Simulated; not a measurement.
# C₂H₂ with SiH₃F: superposition error and deformation, part 2 of 3

Gaussian basis.

**13. CCSD(T)/def2-TZVPPD**

The inputs:

a/in.yaml

```yaml
crystal:
  periodic: [false, false, false]
  atoms:
    - {symbol: C, position_ang: [0.199322, -0.733838, -1.790007]}
    - {symbol: C, position_ang: [0.169787, 0.318559, -2.360600]}
    - {symbol: H, position_ang: [0.223004, -1.658540, -1.261131]}
    - {symbol: H, position_ang: [0.144518, 1.249723, -2.876378]}
basis:
  gaussian: {orbitals: "def2-TZVPPD.json"}
correlation: {method: ccsd_t}
```

b/in.yaml

```yaml
crystal:
  periodic: [false, false, false]
  atoms:
    - {symbol: Si, position_ang: [-0.150849, 0.209472, 1.660818]}
    - {symbol: F, position_ang: [-0.008123, -1.346715, 1.294222]}
    - {symbol: H, position_ang: [1.064698, 0.915790, 1.198209]}
    - {symbol: H, position_ang: [-0.278028, 0.306012, 3.135015]}
    - {symbol: H, position_ang: [-1.364330, 0.739736, 0.999952]}
basis:
  gaussian: {orbitals: "def2-TZVPPD.json"}
correlation: {method: ccsd_t}
```

One command serves all of them, each in its own folder.

On the command line:

```bash
$ dft run in.yaml --threads 4 --pin off --events-out ev --progress --plain --max-ram 9574MiB
```

Output in a (excerpt; [...] marks lines left out):

```text
Functional definition: HF
  name "HF"
  cite "Fock, Z. Phys. 61, 126 (1930) doi:10.1007/BF01340294"
  parent pbe
[...]
628 factors; integrals over basis functions are off by at most 8.3e-4 eV
[...]
mean field -2091.25912222 eV, -76.8523552351 hartree, gradient 1.2e-6 eV, S^2 0.000000; 0 other end points of the search recorded, 0 dependent functions left out
2 core orbitals not correlated: weight in the atoms' cores, before any rotation towards them, 1.000 or more for the frozen orbitals, at most 0.000 for the correlated occupied ones
reference -2091.25912222 eV, -76.8523552351 hartree; 5, 5 occupied and 101, 101 virtual orbitals, 628 factors
second order -8.40488965 eV of doubles, -0.00000000 eV of singles
cycle   1  -8.41799968 eV  change   -1.3e-2 eV  update   7.1e-2
[...]
cycle   9  -8.74026854 eV  change    1.8e-6 eV  update   3.1e-6
perturbative correction -0.44309642 eV, -0.0162834930 hartree
Total energy: -2100.44248718 eV, -77.1898376727 hartree
```

Output in b (excerpt; [...] marks lines left out):

```text
[... 4 set-up lines as earlier in the session ...]
[...]
796 factors; integrals over basis functions are off by at most 1.6e-3 eV
[...]
mean field -10618.76772883 eV, -390.2325163751 hartree, gradient 1.6e-6 eV, S^2 0.000000; 0 other end points of the search recorded, 0 dependent functions left out
6 core orbitals not correlated: weight in the atoms' cores, before any rotation towards them, 1.000 or more for the frozen orbitals, at most 0.000 for the correlated occupied ones
reference -10618.76772883 eV, -390.2325163751 hartree; 7, 7 occupied and 126, 126 virtual orbitals, 796 factors
second order -10.48123111 eV of doubles, -0.00000000 eV of singles
cycle   1  -10.74228745 eV  change   -2.6e-1 eV  update   7.3e-2
[...]
cycle   9  -11.07264641 eV  change   -3.4e-6 eV  update   6.6e-6
perturbative correction -0.29362659 eV, -0.0107905780 hartree
Total energy: -10630.13400182 eV, -390.6502192032 hartree
```

Times: 1.1 s (a), 3.5 s (b) on 4 threads of Arm Neoverse V1, shared host; peak memory 0.73 GiB.

**14. Relaxing C₂H₂ alone**

Contents of relax-a/in.yaml:

```yaml
crystal:
  periodic: [false, false, false]
  atoms:
    - {symbol: C, position_ang: [0.199322, -0.733838, -1.790007]}
    - {symbol: C, position_ang: [0.169787, 0.318559, -2.360600]}
    - {symbol: H, position_ang: [0.223004, -1.658540, -1.261131]}
    - {symbol: H, position_ang: [0.144518, 1.249723, -2.876378]}
basis:
  gaussian: {orbitals: def2-TZVP}
hamiltonian: {xc: pbe0, dispersion: d4}
relax: {f_tol: 0.005, max_steps: 200}
```

On the command line:

```bash
$ dft run in.yaml --threads 4 --pin off --events-out ev --progress --plain --max-ram 9574MiB
```

Standard output (excerpt; [...] marks lines left out):

```text
[... 5 set-up lines as earlier in the session ...]
[...]
448 factors; their error is unknown
[...]
mean field -2102.24647557 eV, -77.2561330233 hartree, gradient 2.6e-5 eV, S^2 0.000000; 0 other end points of the search recorded, 0 dependent functions left out
[...]
Total energy: -2102.27099330 eV, -77.2570340332 hartree
Atom 0 at     0.198353    -0.729460    -1.782160 Å, force    -0.000057     0.001114    -0.000290 eV/Å
Atom 1 at     0.169966     0.317396    -2.361923 Å, force     0.000041    -0.000957     0.000342 eV/Å
Atom 2 at     0.223590    -1.660572    -1.266361 Å, force     0.000026    -0.000480     0.000104 eV/Å
Atom 3 at     0.144722     1.248540    -2.877671 Å, force    -0.000010     0.000323    -0.000156 eV/Å
Dipole moment:    -0.000001     0.000007     0.000012 e Å
```

It took 1.2 s on 4 threads of Arm Neoverse V1, shared host.

The steps of the relaxation:

```csv
step,energy from step 1 (eV),largest force component (eV/Å)
1,0.0000,0.0575
2,-0.0001,0.0485
3,-0.0003,0.0343
4,-0.0004,0.0011
```

Close pairs (by a distance rule), those that changed most:

```csv
bond,before (Å),after (Å),change (Å)
C1–H3,1.066,1.065,-0.001
C1–C2,1.197,1.197,-0.000
C2–H4,1.065,1.065,-0.000
```

**15. Relaxing SiH₃F alone**

Contents of relax-b/in.yaml:

```yaml
crystal:
  periodic: [false, false, false]
  atoms:
    - {symbol: Si, position_ang: [-0.150849, 0.209472, 1.660818]}
    - {symbol: F, position_ang: [-0.008123, -1.346715, 1.294222]}
    - {symbol: H, position_ang: [1.064698, 0.915790, 1.198209]}
    - {symbol: H, position_ang: [-0.278028, 0.306012, 3.135015]}
    - {symbol: H, position_ang: [-1.364330, 0.739736, 0.999952]}
basis:
  gaussian: {orbitals: def2-TZVP}
hamiltonian: {xc: pbe0, dispersion: d4}
relax: {f_tol: 0.005, max_steps: 200}
```

On the command line:

```bash
$ dft run in.yaml --threads 4 --pin off --events-out ev --progress --plain --max-ram 9574MiB
```

Standard output (excerpt; [...] marks lines left out):

```text
[... 5 set-up lines as earlier in the session ...]
[...]
556 factors; their error is unknown
[...]
mean field -10640.14821505 eV, -391.0182347515 hartree, gradient 4.4e-5 eV, S^2 0.000000; 0 other end points of the search recorded, 0 dependent functions left out
[...]
Atom 1 at    -0.007749    -1.343472     1.286816 Å, force     0.000033    -0.000256    -0.000177 eV/Å
Atom 2 at     1.061399     0.913770     1.196110 Å, force    -0.000048    -0.000068     0.000102 eV/Å
Atom 3 at    -0.278879     0.311862     3.139520 Å, force    -0.000017     0.000164     0.000062 eV/Å
Atom 4 at    -1.360463     0.738235     0.998524 Å, force     0.000040    -0.000062     0.000109 eV/Å
Dipole moment:    -0.023651     0.255582     0.062838 e Å
```

Run time: 2.4 s. Hardware: 4 threads of Arm Neoverse V1, shared host.

Step by step:

```csv
step,energy from step 1 (eV),largest force component (eV/Å)
1,0.0000,0.2390
2,-0.0012,0.1171
3,-0.0011,0.1023
4,-0.0015,0.0131
5,-0.0015,0.0003
```

Distances of close pairs at the start and the end, largest changes first:

```csv
bond,before (Å),after (Å),change (Å)
Si1–F2,1.605,1.600,-0.005
Si1–H3,1.480,1.482,+0.002
Si1–H5,1.480,1.482,+0.002
Si1–H4,1.483,1.482,-0.001
```

**16. PBE-D4/def2-TZVPPD**

Contents of free-a/in.yaml:

```yaml
crystal:
  periodic: [false, false, false]
  atoms:
    - {symbol: C, position_ang: [0.198353, -0.729460, -1.782160]}
    - {symbol: C, position_ang: [0.169966, 0.317396, -2.361923]}
    - {symbol: H, position_ang: [0.223590, -1.660572, -1.266361]}
    - {symbol: H, position_ang: [0.144722, 1.248540, -2.877671]}
basis:
  gaussian: {orbitals: "def2-TZVPPD.json"}
hamiltonian: {xc: pbe, dispersion: d4}
```

Contents of free-b/in.yaml:

```yaml
crystal:
  periodic: [false, false, false]
  atoms:
    - {symbol: Si, position_ang: [-0.150939, 0.203900, 1.667245]}
    - {symbol: F, position_ang: [-0.007749, -1.343472, 1.286816]}
    - {symbol: H, position_ang: [1.061399, 0.913770, 1.196110]}
    - {symbol: H, position_ang: [-0.278879, 0.311862, 3.139520]}
    - {symbol: H, position_ang: [-1.360463, 0.738235, 0.998524]}
basis:
  gaussian: {orbitals: "def2-TZVPPD.json"}
hamiltonian: {xc: pbe, dispersion: d4}
```

One command serves all of them, each in its own folder.

On the command line:

```bash
$ dft run in.yaml --threads 4 --pin off --events-out ev --progress --plain --max-ram 9574MiB
```

free-a printed (excerpt; [...] marks lines left out):

```text
[... 4 set-up lines as earlier in the session ...]
[...]
466 factors; their error is unknown
[...]
mean field -2102.14056472 eV, -77.2522408716 hartree, gradient 1.4e-5 eV, S^2 0.000000; 0 other end points of the search recorded, 0 dependent functions left out
reference -2102.14059340 eV, -77.2522419252 hartree; 7, 7 occupied and 101, 101 virtual orbitals, 466 factors
Total energy: -2102.17019982 eV, -77.2533299412 hartree
```

Log of free-b (excerpt; [...] marks lines left out):

```text
[... 4 set-up lines as earlier in the session ...]
[...]
679 factors; their error is unknown
[...]
mean field -10639.30116803 eV, -390.9871063476 hartree, gradient 3.3e-5 eV, S^2 0.000000; 0 other end points of the search recorded, 0 dependent functions left out
reference -10639.30121035 eV, -390.9871079029 hartree; 13, 13 occupied and 126, 126 virtual orbitals, 679 factors
Total energy: -10639.34815344 eV, -390.9888330296 hartree
```

They took 0.3 s (free-a), 0.55 s (free-b) on 4 threads of Arm Neoverse V1, shared host.

**17. r2SCAN-D4/def2-TZVPPD**

Each input of step 16 (free-a, free-b) changes in the same lines:

```diff
-hamiltonian: {xc: pbe, dispersion: d4}
+hamiltonian: {xc: r2scan, dispersion: d4}
```

The same command starts each run, in its folder.

On the command line:

```bash
$ dft run in.yaml --threads 4 --pin off --events-out ev --progress --plain --max-ram 9574MiB
```

Output in free-a (excerpt; [...] marks lines left out):

```text
[... 5 set-up lines as earlier in the session ...]
[...]
466 factors; their error is unknown
[...]
mean field -2103.63723374 eV, -77.3072424435 hartree, gradient 4.4e-5 eV, S^2 0.000000; 0 other end points of the search recorded, 0 dependent functions left out
reference -2103.63724144 eV, -77.3072427265 hartree; 7, 7 occupied and 101, 101 virtual orbitals, 466 factors
Total energy: -2103.64397191 eV, -77.3074900666 hartree
```

Log of free-b (excerpt; [...] marks lines left out):

```text
[... 5 set-up lines as earlier in the session ...]
[...]
679 factors; their error is unknown
[...]
mean field -10644.34230466 eV, -391.1723647018 hartree, gradient 2.2e-5 eV, S^2 0.000000; 0 other end points of the search recorded, 0 dependent functions left out
reference -10644.34231842 eV, -391.1723652074 hartree; 13, 13 occupied and 126, 126 virtual orbitals, 679 factors
Total energy: -10644.35283714 eV, -391.1727517635 hartree
```

Wall times: 0.65 s (free-a), 1.1 s (free-b) on 4 threads of Arm Neoverse V1, shared host.

**18. PBE0-D4/def2-TZVPPD**

The same edit goes into each in.yaml of step 17 (free-a, free-b):

```diff
-hamiltonian: {xc: r2scan, dispersion: d4}
+hamiltonian: {xc: pbe0, dispersion: d4}
+output: {orbitals: {seedname: orbitals}}
```

The same command starts each run, in its folder.

On the command line:

```bash
$ dft run in.yaml --threads 4 --pin off --events-out ev --progress --plain --max-ram 9574MiB
```

Log of free-a (excerpt; [...] marks lines left out):

```text
[... 5 set-up lines as earlier in the session ...]
[...]
466 factors; their error is unknown
[...]
mean field -2102.27482842 eV, -77.2571749712 hartree, gradient 7.9e-5 eV, S^2 0.000000; 0 other end points of the search recorded, 0 dependent functions left out
reference -2102.27484911 eV, -77.2571757316 hartree; 7, 7 occupied and 101, 101 virtual orbitals, 466 factors
Total energy: -2102.29895019 eV, -77.2580614302 hartree
```

Log of free-b (excerpt; [...] marks lines left out):

```text
[... 5 set-up lines as earlier in the session ...]
[...]
696 factors; their error is unknown
[...]
mean field -10640.18858672 eV, -391.0197183830 hartree, gradient 1.1e-5 eV, S^2 0.000000; 0 other end points of the search recorded, 0 dependent functions left out
reference -10640.18861861 eV, -391.0197195551 hartree; 13, 13 occupied and 126, 126 virtual orbitals, 696 factors
Total energy: -10640.22706505 eV, -391.0211324357 hartree
```

Times: 0.35 s (free-a), 0.7 s (free-b) on 4 threads of Arm Neoverse V1, shared host.

**19. B3LYP-D4/def2-TZVPPD**

The same edit goes into each in.yaml of step 18 (free-a, free-b):

```diff
-hamiltonian: {xc: pbe0, dispersion: d4}
-output: {orbitals: {seedname: orbitals}}
+hamiltonian: {xc: {name: B3LYP}, dispersion: d4}
```

The same command starts each run, in its folder.

On the command line:

```bash
$ dft run in.yaml --threads 4 --pin off --events-out ev --progress --plain --max-ram 9574MiB
```

Output in free-a (excerpt; [...] marks lines left out):

```text
[... 6 set-up lines as earlier in the session ...]
[...]
466 factors; their error is unknown
[...]
mean field -2105.22907145 eV, -77.3657414002 hartree, gradient 1.7e-5 eV, S^2 0.000000; 0 other end points of the search recorded, 0 dependent functions left out
reference -2105.22925714 eV, -77.3657482241 hartree; 7, 7 occupied and 101, 101 virtual orbitals, 466 factors
Total energy: -2105.27721889 eV, -77.3675107859 hartree
```

free-b printed (excerpt; [...] marks lines left out):

```text
[... 6 set-up lines as earlier in the session ...]
[...]
689 factors; their error is unknown
[...]
mean field -10647.04010377 eV, -391.2715069904 hartree, gradient 1.0e-5 eV, S^2 0.000000; 0 other end points of the search recorded, 0 dependent functions left out
reference -10647.04033310 eV, -391.2715154182 hartree; 13, 13 occupied and 126, 126 virtual orbitals, 689 factors
Total energy: -10647.11668919 eV, -391.2743214530 hartree
```

They took 0.4 s (free-a), 0.8 s (free-b) on 4 threads of Arm Neoverse V1, shared host.

**20. wB97X-V/def2-TZVPPD**

Each input of step 19 (free-a, free-b) changes in the same lines:

```diff
-hamiltonian: {xc: {name: B3LYP}, dispersion: d4}
+hamiltonian: {xc: {name: wB97X-V}}
```

One command serves all of them, each in its own folder.

On the command line:

```bash
$ dft run in.yaml --threads 4 --pin off --events-out ev --progress --plain --max-ram 9574MiB
```

Log of free-a (excerpt; [...] marks lines left out):

```text
[... 5 set-up lines as earlier in the session ...]
[...]
      + integral(e_c_pw_opposite_spin*poly(b97_u_opposite, cos0, cos1)) + vv10(b, c)
466 factors; their error is unknown
146 factors; integrals over basis functions are off by at most 4.8e-5 eV
[...]
mean field -2104.32800933 eV, -77.3326279779 hartree, gradient 4.6e-6 eV, S^2 0.000000; 0 other end points of the search recorded, 0 dependent functions left out
reference -2104.32800803 eV, -77.3326279303 hartree; 7, 7 occupied and 101, 101 virtual orbitals, 466 factors
Total energy: -2104.32800803 eV, -77.3326279303 hartree
```

Output in free-b (excerpt; [...] marks lines left out):

```text
[... 5 set-up lines as earlier in the session ...]
[...]
      + integral(e_c_pw_opposite_spin*poly(b97_u_opposite, cos0, cos1)) + vv10(b, c)
689 factors; their error is unknown
200 factors; integrals over basis functions are off by at most 2.5e-5 eV
[...]
mean field -10644.09542619 eV, -391.1632920854 hartree, gradient 2.1e-5 eV, S^2 0.000000; 0 other end points of the search recorded, 0 dependent functions left out
reference -10644.09542408 eV, -391.1632920079 hartree; 13, 13 occupied and 126, 126 virtual orbitals, 689 factors
Total energy: -10644.09542408 eV, -391.1632920079 hartree
```

Wall times: 0.9 s (free-a), 1.9 s (free-b) on 4 threads of Arm Neoverse V1, shared host.

**21. wB97M-V/def2-TZVPPD**

The same edit goes into each in.yaml of step 20 (free-a, free-b):

```diff
-hamiltonian: {xc: {name: wB97X-V}}
+hamiltonian: {xc: {name: wB97M-V}}
```

Each run has its own folder and the same command.

On the command line:

```bash
$ dft run in.yaml --threads 4 --pin off --events-out ev --progress --plain --max-ram 9574MiB
```

Output in free-a (excerpt; [...] marks lines left out):

```text
[... 5 set-up lines as earlier in the session ...]
  # Of w^i u^j: cxij and so on, Table III.
[...]
  gx(w, u) = 1 - cx + cx01*u + cx10*w
[...]
      + integral(e_c_pw_mod_opposite_spin*gos(b97_w_opposite, b97_u_opposite)) + vv10(b, c)
466 factors; their error is unknown
146 factors; integrals over basis functions are off by at most 4.8e-5 eV
[...]
mean field -2104.13209559 eV, -77.3254282810 hartree, gradient 7.6e-6 eV, S^2 0.000000; 0 other end points of the search recorded, 0 dependent functions left out
reference -2104.13212853 eV, -77.3254294914 hartree; 7, 7 occupied and 101, 101 virtual orbitals, 466 factors
Total energy: -2104.13212853 eV, -77.3254294914 hartree
```

free-b printed (excerpt; [...] marks lines left out):

```text
[... 5 set-up lines as earlier in the session ...]
  # Of w^i u^j: cxij and so on, Table III.
[...]
  gx(w, u) = 1 - cx + cx01*u + cx10*w
[...]
      + integral(e_c_pw_mod_opposite_spin*gos(b97_w_opposite, b97_u_opposite)) + vv10(b, c)
684 factors; their error is unknown
200 factors; integrals over basis functions are off by at most 2.5e-5 eV
[...]
mean field -10644.75785502 eV, -391.1876358959 hartree, gradient 3.0e-5 eV, S^2 0.000000; 0 other end points of the search recorded, 0 dependent functions left out
reference -10644.75790750 eV, -391.1876378245 hartree; 13, 13 occupied and 126, 126 virtual orbitals, 684 factors
Total energy: -10644.75790750 eV, -391.1876378245 hartree
```

Times: 1 s (free-a), 2.2 s (free-b) on 4 threads of Arm Neoverse V1, shared host.

**22. B2PLYP/def2-TZVPPD**

The same edit goes into each in.yaml of step 21 (free-a, free-b):

```diff
-hamiltonian: {xc: {name: wB97M-V}}
+hamiltonian: {xc: {name: B2PLYP}}
```

The same command starts each run, in its folder.

On the command line:

```bash
$ dft run in.yaml --threads 4 --pin off --events-out ev --progress --plain --max-ram 9574MiB
```

Log of free-a (excerpt; [...] marks lines left out):

```text
[... 5 set-up lines as earlier in the session ...]
[...]
630 factors; integrals over basis functions are off by at most 7.3e-4 eV
[...]
mean field -2100.43903649 eV, -77.1897108623 hartree, gradient 4.2e-6 eV, S^2 0.000000; 0 other end points of the search recorded, 0 dependent functions left out
2 core orbitals not correlated: weight in the atoms' cores, before any rotation towards them, 1.000 or more for the frozen orbitals, at most 0.000 for the correlated occupied ones
reference -2100.43915174 eV, -77.1897150975 hartree; 5, 5 occupied and 101, 101 virtual orbitals, 630 factors
second order -10.44148976 eV of doubles, -0.00000000 eV of singles
Total energy: -2103.25835397 eV, -77.2933188687 hartree
```

Log of free-b (excerpt; [...] marks lines left out):

```text
[... 5 set-up lines as earlier in the session ...]
[...]
796 factors; integrals over basis functions are off by at most 1.7e-3 eV
[...]
mean field -10638.20037821 eV, -390.9466530678 hartree, gradient 3.2e-6 eV, S^2 0.000000; 0 other end points of the search recorded, 0 dependent functions left out
6 core orbitals not correlated: weight in the atoms' cores, before any rotation towards them, 1.000 or more for the frozen orbitals, at most 0.000 for the correlated occupied ones
reference -10638.20052412 eV, -390.9466584300 hartree; 7, 7 occupied and 126, 126 virtual orbitals, 796 factors
second order -12.49251172 eV of doubles, -0.00000000 eV of singles
Total energy: -10641.57350228 eV, -391.0706130912 hartree
```

Times: 0.65 s (free-a), 1.1 s (free-b) on 4 threads of Arm Neoverse V1, shared host.

**23. BLYP-D4/def2-TZVPPD**

Each input of step 22 (free-a, free-b) changes in the same lines:

```diff
-hamiltonian: {xc: {name: B2PLYP}}
+hamiltonian: {xc: {name: BLYP}, dispersion: d4}
```

Each run has its own folder and the same command.

On the command line:

```bash
$ dft run in.yaml --threads 4 --pin off --events-out ev --progress --plain --max-ram 9574MiB
```

Output in free-a (excerpt; [...] marks lines left out):

```text
[... 4 set-up lines as earlier in the session ...]
[...]
466 factors; their error is unknown
[...]
mean field -2104.35790029 eV, -77.3337264505 hartree, gradient 1.1e-5 eV, S^2 0.000000; 0 other end points of the search recorded, 0 dependent functions left out
reference -2104.35815406 eV, -77.3337357766 hartree; 7, 7 occupied and 101, 101 virtual orbitals, 466 factors
Total energy: -2104.42776693 eV, -77.3362940025 hartree
```

free-b printed (excerpt; [...] marks lines left out):

```text
[... 4 set-up lines as earlier in the session ...]
[...]
679 factors; their error is unknown
[...]
mean field -10645.88321764 eV, -391.2289922094 hartree, gradient 3.0e-5 eV, S^2 0.000000; 0 other end points of the search recorded, 0 dependent functions left out
reference -10645.88352203 eV, -391.2290033954 hartree; 13, 13 occupied and 126, 126 virtual orbitals, 679 factors
Total energy: -10645.99208117 eV, -391.2329928705 hartree
```

They took 0.35 s (free-a), 0.65 s (free-b) on 4 threads of Arm Neoverse V1, shared host.

**24. revPBE-D4/def2-TZVPPD**

The same edit goes into each in.yaml of step 23 (free-a, free-b):

```diff
-hamiltonian: {xc: {name: BLYP}, dispersion: d4}
+hamiltonian: {xc: {name: revPBE}, dispersion: d4}
```

The same command starts each run, in its folder.

On the command line:

```bash
$ dft run in.yaml --threads 4 --pin off --events-out ev --progress --plain --max-ram 9574MiB
```

free-a printed (excerpt; [...] marks lines left out):

```text
[... 4 set-up lines as earlier in the session ...]
[...]
466 factors; their error is unknown
[...]
mean field -2104.52937731 eV, -77.3400281151 hartree, gradient 1.7e-5 eV, S^2 0.000000; 0 other end points of the search recorded, 0 dependent functions left out
reference -2104.52941354 eV, -77.3400294464 hartree; 7, 7 occupied and 101, 101 virtual orbitals, 466 factors
Total energy: -2104.64481152 eV, -77.3442702440 hartree
```

Log of free-b (excerpt; [...] marks lines left out):

```text
[... 4 set-up lines as earlier in the session ...]
[...]
679 factors; their error is unknown
[...]
mean field -10643.57355738 eV, -391.1441137606 hartree, gradient 3.5e-5 eV, S^2 0.000000; 0 other end points of the search recorded, 0 dependent functions left out
reference -10643.57361048 eV, -391.1441157119 hartree; 13, 13 occupied and 126, 126 virtual orbitals, 679 factors
Total energy: -10643.73910272 eV, -391.1501974395 hartree
```

Times: 0.3 s (free-a), 0.6 s (free-b) on 4 threads of Arm Neoverse V1, shared host.

[end of part 2 of 3]
